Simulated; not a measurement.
# C2H4BN: a short trajectory

Aim: follow C2H4BN for 30 steps at constant energy (1500 K) and see how far bonds stretch and how energy moves between motion and potential.

Method: revPBE/6-31G*; program: unnamed code, Gaussian basis.

## Step 1: The relaxed structure

An earlier PBE0-D4 in a triple-zeta def2 set relaxation fixed the geometry.

SMILES `BN=C=C`, 8 atoms, charge 0, spin multiplicity 1.

Atoms are counted from 1 here; the program's logs count them from 0.

Bond lengths: B1–N2 1.378 Å, B1–H5 1.194 Å, B1–H6 1.194 Å, N2–C3 1.195 Å, C3–C4 1.309 Å, C4–H7 1.081 Å, C4–H8 1.081 Å. Angles: N2–B1–H5 118.5°, N2–B1–H6 118.5°, H5–B1–H6 123.0°, B1–N2–C3 180.0°, N2–C3–C4 180.0°, C3–C4–H7 120.2°, C3–C4–H8 120.2°, H7–C4–H8 119.6°.

## Step 2: Dynamics

in.yaml reads:

```yaml
crystal:
  periodic: [false, false, false]
  atoms:
    - {symbol: B, position_ang: [-0.734758, 1.688356, -0.592746]}
    - {symbol: N, position_ang: [-0.205503, 0.486121, -0.177361]}
    - {symbol: C, position_ang: [0.253560, -0.556952, 0.183021]}
    - {symbol: C, position_ang: [0.756170, -1.698973, 0.577560]}
    - {symbol: H, position_ang: [-0.924148, 1.855052, -1.760089]}
    - {symbol: H, position_ang: [-0.983463, 2.516830, 0.230732]}
    - {symbol: H, position_ang: [0.991522, -2.468439, -0.144970]}
    - {symbol: H, position_ang: [0.938719, -1.879096, 1.628153]}
basis:
  gaussian: {orbitals: "6-31G*"}
magnetization: {spin_polarized: true, initial_magnetization: 0}
hamiltonian: {xc: {name: revPBE}}
md: {timestep: 1 fs, n_steps: 30, ensemble: nve, temperature: 1500, initial_velocities: maxwell_boltzmann, seed: 359}
```

The run is started by

```console
> dft run in.yaml --threads 2 --pin off --events-out ev --progress --plain --max-ram 4352MiB
```

The program printed, shortened:

```text
Functional definition: revPBE
  name "revPBE"
  cite "Zhang & Yang, Phys. Rev. Lett. 80, 890 (1998) doi:10.1103/PhysRevLett.80.890"
  cite "Perdew, Burke & Ernzerhof, Phys. Rev. Lett. 77, 3865 (1996) doi:10.1103/PhysRevLett.77.3865"
[...]
823 factors; their error is unknown
[...]
mean field -4303.40022034 eV, -158.1470411479 hartree, gradient 3.5e-5 eV, S^2 0.000000; 0 other end points of the search recorded, 0 dependent functions left out
[...]
reference -4303.40025050 eV, -158.1470422564 hartree; 14, 14 occupied and 54, 54 virtual orbitals, 823 factors
md step     0: t =     0.00 fs  T =  1500.0 K  F+E_penalty+E_count = -4303.40022034 eV  E_kin = 1.163340 eV  conserved = -4302.23688035 eV  (29 SCF iters)
[...]
md step     7: t =     7.00 fs  T =   802.3 K  F+E_penalty+E_count = -4302.82696813 eV  E_kin = 0.622219 eV  conserved = -4302.20474910 eV  (34 SCF iters)
[...]
md step    14: t =    14.00 fs  T =   959.8 K  F+E_penalty+E_count = -4302.96993022 eV  E_kin = 0.744345 eV  conserved = -4302.22558523 eV  (34 SCF iters)
[...]
md step    21: t =    21.00 fs  T =   665.8 K  F+E_penalty+E_count = -4302.72469201 eV  E_kin = 0.516375 eV  conserved = -4302.20831698 eV  (34 SCF iters)
[...]
md step    28: t =    28.00 fs  T =   555.6 K  F+E_penalty+E_count = -4302.63317937 eV  E_kin = 0.430874 eV  conserved = -4302.20230586 eV  (34 SCF iters)
[...]
md step    29: t =    29.00 fs  T =   392.9 K  F+E_penalty+E_count = -4302.48922085 eV  E_kin = 0.304680 eV  conserved = -4302.18454103 eV  (33 SCF iters)
[...]
md step    30: t =    30.00 fs  T =   655.0 K  F+E_penalty+E_count = -4302.70551021 eV  E_kin = 0.507995 eV  conserved = -4302.19751569 eV  (31 SCF iters)
Total energy: -4302.70554042 eV, -158.1215121319 hartree
Atom 0 at    -0.720347     1.683536    -0.672455 Å, force     0.566217    -0.922539     2.892848 eV/Å
Atom 1 at    -0.221016     0.531538    -0.112777 Å, force    -0.237390     0.314764    -0.452014 eV/Å
Atom 2 at     0.204330    -0.529419     0.250690 Å, force     2.253641    -4.009042     1.342730 eV/Å
Atom 3 at     0.810517    -1.761876     0.550141 Å, force    -1.495519     2.322357    -2.632317 eV/Å
Atom 4 at    -0.939847     1.785483    -1.714756 Å, force    -0.567456     0.074401    -4.470573 eV/Å
Atom 5 at    -1.019223     2.527885     0.008841 Å, force    -0.449008     1.732968     1.577896 eV/Å
Atom 6 at     0.973616    -2.360695    -0.440951 Å, force    -0.092430     0.577105     2.119938 eV/Å
Atom 7 at     1.008134    -2.086274     1.578455 Å, force     0.021946    -0.090013    -0.378507 eV/Å
Dipole moment:     0.088687    -0.214599     0.044969 e Å
```

Wall time 32 s (2 threads of Arm Neoverse V2, shared host).

## Step 3: The trajectory

Every 2 steps, with energies from the start:

| time (fs) | T (K) | potential (meV) | conserved (meV) | B1–H5 (Å) |
| --- | --- | --- | --- | --- |
| 0.0 | 1500 | 0.0 | 0.00 | 1.194 |
| 2.0 | 704 | 664.8 | 47.48 | 1.074 |
| 4.0 | 755 | 600.6 | 22.54 | 1.113 |
| 6.0 | 924 | 471.9 | 25.09 | 1.259 |
| 8.0 | 701 | 654.4 | 34.49 | 1.370 |
| 10.0 | 690 | 658.5 | 30.29 | 1.383 |
| 12.0 | 762 | 606.6 | 34.23 | 1.293 |
| 14.0 | 960 | 430.3 | 11.30 | 1.144 |
| 16.0 | 565 | 766.4 | 41.07 | 1.066 |
| 18.0 | 635 | 695.9 | 25.31 | 1.159 |
| 20.0 | 693 | 656.2 | 29.96 | 1.310 |
| 22.0 | 606 | 725.0 | 32.00 | 1.396 |
| 24.0 | 749 | 617.5 | 34.71 | 1.376 |
| 26.0 | 1042 | 372.9 | 17.67 | 1.257 |
| 28.0 | 556 | 767.0 | 34.57 | 1.103 |
| 30.0 | 655 | 694.7 | 39.36 | 1.070 |

Positions (Å) and forces (eV/Å) at 30.0 fs:

```xyz
8

B    -0.720    1.684   -0.672    0.566   -0.923    2.893
N    -0.221    0.532   -0.113   -0.237    0.315   -0.452
C     0.204   -0.529    0.251    2.254   -4.009    1.343
C     0.811   -1.762    0.550   -1.496    2.322   -2.632
H    -0.940    1.785   -1.715   -0.567    0.074   -4.471
H    -1.019    2.528    0.009   -0.449    1.733    1.578
H     0.974   -2.361   -0.441   -0.092    0.577    2.120
H     1.008   -2.086    1.578    0.022   -0.090   -0.379
```

## Step 4: Results

| quantity | value |
| --- | --- |
| length | 30 steps of 1.0 fs |
| temperature, first and last frame | 1500, 655 K |
| temperature, second half | mean 689 K, from 393 to 1042 K |
| swing of the potential | 911 meV |
| largest change of the conserved energy | 52.34 meV |
| range of B1–H5 | 1.062 to 1.400 Å |

**Reading.** The temperature starts at 1500 K and ranges from 393 to 1500 K; in so small a system it swings widely. The conserved energy moves by 52.34 meV, 5.7 % of the potential's swing. B1–H5 swings most, by 0.34 Å; no bond breaks. A run of 30 fs gives no averages.
